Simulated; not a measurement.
Relaxation of a periodic cell of 25 atoms, Zr$_{4}$CoSi$_{4}$O$_{16}$ (host ZrSiO4, host structure I4_1/amd, interstitial Co), to a largest force component of 0.03 eV/Å in at most 60 steps.

Computed with an electronic-structure code, DFT PBE, scalar-relativistic, plane waves, PAW. Settings: PAW set soft_1, cutoff 420 eV, k mesh 2x2x2, fermi-dirac smearing 0.05 eV, spin collinear.

```xyz
25
Lattice="6.5800 0.0000 0.0000 0.0000 6.5800 0.0000 0.0000 0.0000 5.9300" Properties=species:S:1:pos:R:3
Zr 0.000 0.000 0.000
Zr 0.000 3.290 1.482
Si 0.000 0.000 2.965
Si 3.290 0.000 1.482
O 0.000 1.382 1.957
O 1.908 0.000 0.474
O 3.290 1.908 4.922
O 4.672 0.000 0.474
O 3.290 5.198 2.491
O 1.908 3.290 1.008
O 3.290 1.382 2.491
O 1.382 0.000 3.973
Zr 3.290 3.290 2.965
Zr 3.290 0.000 4.447
Si 3.290 3.290 0.000
Si 0.000 3.290 4.447
O 3.290 4.672 4.922
O 5.198 3.290 3.439
O 0.000 5.198 1.957
O 1.382 3.290 3.439
O 0.000 1.908 5.456
O 5.198 0.000 3.973
O 0.000 4.672 5.456
O 4.672 3.290 1.008
Co 1.582 2.769 5.209
```

Q: Where does it end, and by what steps?

A: The run converged. No Hubbard correction was used and the magnetic state wasn't searched. Limits of this set-up: coarse k mesh, a small cell, in which the defect meets its images, a typed lattice constant that wasn't relaxed here. After 17 steps the energy has fallen by 9.324 eV; Co25 moved furthest, 0.98 Å. Parted: O20–Co25 (1.86 → 2.79 Å). Joined: O6–Co25 (3.03 → 2.18 Å), O12–Co25 (3.04 → 2.19 Å).

```json
{"step": "0", "energy less start (eV)": "0.0000", "largest force component (eV/Å)": "7.358", "accepted": "yes"}
{"step": "1", "energy less start (eV)": "-4.9544", "largest force component (eV/Å)": "3.577", "accepted": "yes"}
{"step": "2", "energy less start (eV)": "-7.0839", "largest force component (eV/Å)": "2.097", "accepted": "yes"}
{"step": "3", "energy less start (eV)": "-7.8770", "largest force component (eV/Å)": "2.131", "accepted": "yes"}
{"step": "4", "energy less start (eV)": "-8.3654", "largest force component (eV/Å)": "1.270", "accepted": "yes"}
{"step": "5", "energy less start (eV)": "-8.8032", "largest force component (eV/Å)": "0.659", "accepted": "yes"}
{"step": "6", "energy less start (eV)": "-8.9728", "largest force component (eV/Å)": "0.701", "accepted": "yes"}
{"step": "7", "energy less start (eV)": "-9.0500", "largest force component (eV/Å)": "0.871", "accepted": "yes"}
{"step": "8", "energy less start (eV)": "-9.1761", "largest force component (eV/Å)": "0.509", "accepted": "yes"}
{"step": "9", "energy less start (eV)": "-8.9972", "largest force component (eV/Å)": "2.359", "accepted": "no"}
{"step": "10", "energy less start (eV)": "-9.2754", "largest force component (eV/Å)": "0.282", "accepted": "yes"}
{"step": "11", "energy less start (eV)": "-9.2950", "largest force component (eV/Å)": "0.295", "accepted": "yes"}
{"step": "12", "energy less start (eV)": "-9.3005", "largest force component (eV/Å)": "0.411", "accepted": "yes"}
{"step": "13", "energy less start (eV)": "-9.3201", "largest force component (eV/Å)": "0.101", "accepted": "yes"}
{"step": "14", "energy less start (eV)": "-9.3204", "largest force component (eV/Å)": "0.180", "accepted": "yes"}
{"step": "15", "energy less start (eV)": "-9.3233", "largest force component (eV/Å)": "0.048", "accepted": "yes"}
{"step": "16", "energy less start (eV)": "-9.3241", "largest force component (eV/Å)": "0.035", "accepted": "yes"}
{"step": "17", "energy less start (eV)": "-9.3244", "largest force component (eV/Å)": "0.016", "accepted": "yes"}
```

```xyz
25
Lattice="6.5800 0.0000 0.0000 0.0000 6.5800 0.0000 0.0000 0.0000 5.9300" Properties=species:S:1:pos:R:3
Zr -0.089 -0.026 0.041
Zr 0.014 3.350 1.477
Si -0.020 0.049 2.972
Si 3.246 0.027 1.494
O 0.013 1.279 1.935
O 2.032 -0.071 0.423
O 3.444 2.114 4.874
O 4.444 0.032 0.422
O 3.282 5.396 2.555
O 2.111 3.264 0.987
O 3.249 1.262 2.543
O 1.215 0.061 4.037
Zr 3.361 3.331 2.954
Zr 3.310 -0.004 4.432
Si 3.389 3.377 -0.007
Si 0.148 3.288 4.422
O 3.384 4.544 4.829
O 5.444 3.299 3.375
O -0.081 5.424 1.896
O 1.262 3.594 3.218
O -0.353 2.082 5.552
O 5.347 -0.001 4.032
O 0.022 4.513 5.511
O 4.521 3.431 1.125
Co 1.527 1.796 5.339
```

Whether the end is a true minimum wasn't checked by a vibrational analysis.

The run took 2.7 min on 4 threads of Arm Neoverse V1 (shared host), peak memory 1.1 GiB.
